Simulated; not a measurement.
# InP: interstitial F

What does interstitial F do to the electrons of InP (Fm-3m host)? The defect is relaxed in a supercell and its densities are compared with the perfect crystal's.

Method: DFT PBE, scalar-relativistic, plane waves, PAW.

### Step 1. The structure to begin with

It takes space group Fm-3m (No. 225, cubic). Conventional cell: a = 5.710 Å, b = 5.710 Å, c = 5.710 Å, α = 90.00°, β = 90.00°, γ = 90.00°. Around In (site symmetry m-3m) lie 6 P at 2.86 Å. P (site symmetry m-3m) is surrounded by 6 In at 2.85 to 2.86 Å.

Coordinates:

```xyz
54
Lattice="0.0000 8.5650 8.5650 8.5650 0.0000 8.5650 8.5650 8.5650 0.0000" Properties=species:S:1:pos:R:3 pbc="T T T"
In    0.0000    0.0000    0.0000
In    2.8550    2.8550    0.0000
In    5.7100    5.7100    0.0000
In    2.8550    0.0000    2.8550
In    5.7100    2.8550    2.8550
In    8.5650    5.7100    2.8550
In    5.7100    0.0000    5.7100
In    8.5650    2.8550    5.7100
In   11.4200    5.7100    5.7100
In    0.0000    2.8550    2.8550
In    2.8550    5.7100    2.8550
In    5.7100    8.5650    2.8550
In    2.8550    2.8550    5.7100
In    5.7100    5.7100    5.7100
In    8.5650    8.5650    5.7100
In    5.7100    2.8550    8.5650
In    8.5650    5.7100    8.5650
In   11.4200    8.5650    8.5650
In    0.0000    5.7100    5.7100
In    2.8550    8.5650    5.7100
In    5.7100   11.4200    5.7100
In    2.8550    5.7100    8.5650
In    5.7100    8.5650    8.5650
In    8.5650   11.4200    8.5650
In    5.7100    5.7100   11.4200
In    8.5650    8.5650   11.4200
In   11.4200   11.4200   11.4200
P     2.8550    2.8550    2.8550
P     5.7100    5.7100    2.8550
P     8.5650    8.5650    2.8550
P     5.7100    2.8550    5.7100
P     8.5650    5.7100    5.7100
P    11.4200    8.5650    5.7100
P     8.5650    2.8550    8.5650
P    11.4200    5.7100    8.5650
P    14.2750    8.5650    8.5650
P     2.8550    5.7100    5.7100
P     5.7100    8.5650    5.7100
P     8.5650   11.4200    5.7100
P     5.7100    5.7100    8.5650
P     8.5650    8.5650    8.5650
P    11.4200   11.4200    8.5650
P     8.5650    5.7100   11.4200
P    11.4200    8.5650   11.4200
P    14.2750   11.4200   11.4200
P     2.8550    8.5650    8.5650
P     5.7100   11.4200    8.5650
P     8.5650   14.2750    8.5650
P     5.7100    8.5650   11.4200
P     8.5650   11.4200   11.4200
P    11.4200   14.2750   11.4200
P     8.5650    8.5650   14.2750
P    11.4200   11.4200   14.2750
P    14.2750   14.2750   14.2750
```

The runs take a perfect supercell of 54 atoms; the defect goes to fractional position (0.250, 0.583, 0.833).

### Step 2. The perfect supercell

The input, input.yaml:

```yaml
crystal:
  lattice:
    - [0.0, 8.565, 8.565]
    - [8.565, 0.0, 8.565]
    - [8.565, 8.565, 0.0]
  atoms:
    - { symbol: In, position: [0.0, 0.0, 0.0] }
    - { symbol: In, position: [0.0, 0.0, 0.333333] }
    - { symbol: In, position: [0.0, 0.0, 0.666667] }
    - { symbol: In, position: [0.0, 0.333333, 0.0] }
    - { symbol: In, position: [0.0, 0.333333, 0.333333] }
    - { symbol: In, position: [0.0, 0.333333, 0.666667] }
    - { symbol: In, position: [0.0, 0.666667, 0.0] }
    - { symbol: In, position: [0.0, 0.666667, 0.333333] }
    - { symbol: In, position: [0.0, 0.666667, 0.666667] }
    - { symbol: In, position: [0.333333, 0.0, 0.0] }
    - { symbol: In, position: [0.333333, 0.0, 0.333333] }
    - { symbol: In, position: [0.333333, 0.0, 0.666667] }
    - { symbol: In, position: [0.333333, 0.333333, 0.0] }
    - { symbol: In, position: [0.333333, 0.333333, 0.333333] }
    - { symbol: In, position: [0.333333, 0.333333, 0.666667] }
    - { symbol: In, position: [0.333333, 0.666667, 0.0] }
    - { symbol: In, position: [0.333333, 0.666667, 0.333333] }
    - { symbol: In, position: [0.333333, 0.666667, 0.666667] }
    - { symbol: In, position: [0.666667, 0.0, 0.0] }
    - { symbol: In, position: [0.666667, 0.0, 0.333333] }
    - { symbol: In, position: [0.666667, 0.0, 0.666667] }
    - { symbol: In, position: [0.666667, 0.333333, 0.0] }
    - { symbol: In, position: [0.666667, 0.333333, 0.333333] }
    - { symbol: In, position: [0.666667, 0.333333, 0.666667] }
    - { symbol: In, position: [0.666667, 0.666667, 0.0] }
    - { symbol: In, position: [0.666667, 0.666667, 0.333333] }
    - { symbol: In, position: [0.666667, 0.666667, 0.666667] }
    - { symbol: P, position: [0.166667, 0.166667, 0.166667] }
    - { symbol: P, position: [0.166667, 0.166667, 0.5] }
    - { symbol: P, position: [0.166667, 0.166667, 0.833333] }
    - { symbol: P, position: [0.166667, 0.5, 0.166667] }
    - { symbol: P, position: [0.166667, 0.5, 0.5] }
    - { symbol: P, position: [0.166667, 0.5, 0.833333] }
    - { symbol: P, position: [0.166667, 0.833333, 0.166667] }
    - { symbol: P, position: [0.166667, 0.833333, 0.5] }
    - { symbol: P, position: [0.166667, 0.833333, 0.833333] }
    - { symbol: P, position: [0.5, 0.166667, 0.166667] }
    - { symbol: P, position: [0.5, 0.166667, 0.5] }
    - { symbol: P, position: [0.5, 0.166667, 0.833333] }
    - { symbol: P, position: [0.5, 0.5, 0.166667] }
    - { symbol: P, position: [0.5, 0.5, 0.5] }
    - { symbol: P, position: [0.5, 0.5, 0.833333] }
    - { symbol: P, position: [0.5, 0.833333, 0.166667] }
    - { symbol: P, position: [0.5, 0.833333, 0.5] }
    - { symbol: P, position: [0.5, 0.833333, 0.833333] }
    - { symbol: P, position: [0.833333, 0.166667, 0.166667] }
    - { symbol: P, position: [0.833333, 0.166667, 0.5] }
    - { symbol: P, position: [0.833333, 0.166667, 0.833333] }
    - { symbol: P, position: [0.833333, 0.5, 0.166667] }
    - { symbol: P, position: [0.833333, 0.5, 0.5] }
    - { symbol: P, position: [0.833333, 0.5, 0.833333] }
    - { symbol: P, position: [0.833333, 0.833333, 0.166667] }
    - { symbol: P, position: [0.833333, 0.833333, 0.5] }
    - { symbol: P, position: [0.833333, 0.833333, 0.833333] }
basis:
  ecutwfc: 420
  fft_grid_basis: typed
kpoints:
  mp_grid: { grid: [1, 1, 1] }
hamiltonian:
  xc: pbe
  pseudopotentials: { kind: paw }
scf:
  occupations: { method: gaussian, width: 0.05 }
output:
  forces: true
  stress: false
  eigenvalues: true
  bader: false
  write_density: true
  volumetric_format: npy
```

Launch:

```console
dft run input.yaml --threads 8 --pin off --max-ram 16384MiB --backend cpu --events-out ev --progress --plain --runs-dir out
```

What it wrote, cut to the lines that bear on the results:

```text
Warning: the atoms were moved onto the symmetric positions of the space group found under crystal.symmetry.tolerance 1.0e-5 (fractional; no operation is sought that the atoms, as they stand in a round, miss by more than twice it, and no atom is moved by as much as it), and the run uses [...]
Warning: RAYON_NUM_THREADS=8 ignored (pool sized by the plan → 8); use --threads N
[...]
Pseudopotentials: kind: paw
Pseudopotential: In, paw, valence charge 13, recommended cutoff 420 eV (normal), In.paw
Pseudopotential: P, paw, valence charge 5, recommended cutoff 420 eV (normal), P.paw
Functional definition: PBE
[...]
Crystal: 54 atoms, lattice volume = 1256.644 Å³
Basis set: ecut = 420 eV, 24597 PW (Γ), exchange–correlation on 162×162×162 points (8 copies of the dense FFT grid, shifted against one another)
[...]
SCF iter   7: F=-171528.289588 eV  HF=-171528.289588 eV  |F-HF|=2.01e-8  |Δ(HF+E_count)|=   3.95e-7  Δρ=2.14e-6  dr2=4.44e-8  ethr=2.06e-11  ⟨swp⟩=57.0  Hψ=2060  notcnv=0
[...]
SCF converged after 7 iterations
Free energy (F): -171528.289588 eV
[...]
E sigma→0 (E₀):  -171528.066686 eV
Entropy (-TS):   -0.445804 eV (-8.256 meV/atom)
Fermi energy:    7.960410 eV
[...]
--- Forces (eV/Å), atoms counted from 1 ---
  atom   1  In     0.00000000     0.00000000    -0.00000000
  atom   2  In     0.00000000     0.00000000    -0.00000000
  atom   3  In    -0.00000000     0.00000000    -0.00000000
  atom   4  In    -0.00000000     0.00000000     0.00000000
  atom   5  In    -0.00000000     0.00000000    -0.00000000
  atom   6  In     0.00000000     0.00000000    -0.00000000
  atom   7  In    -0.00000000     0.00000000    -0.00000000
  atom   8  In    -0.00000000     0.00000000     0.00000000
[...]
--- Band table (eV) ---
[...]
```

Wall time 5.6 s (8 threads of Arm Neoverse V2, shared host); peak memory 1.4 GiB.

(Part 1 of 4 ends here.)
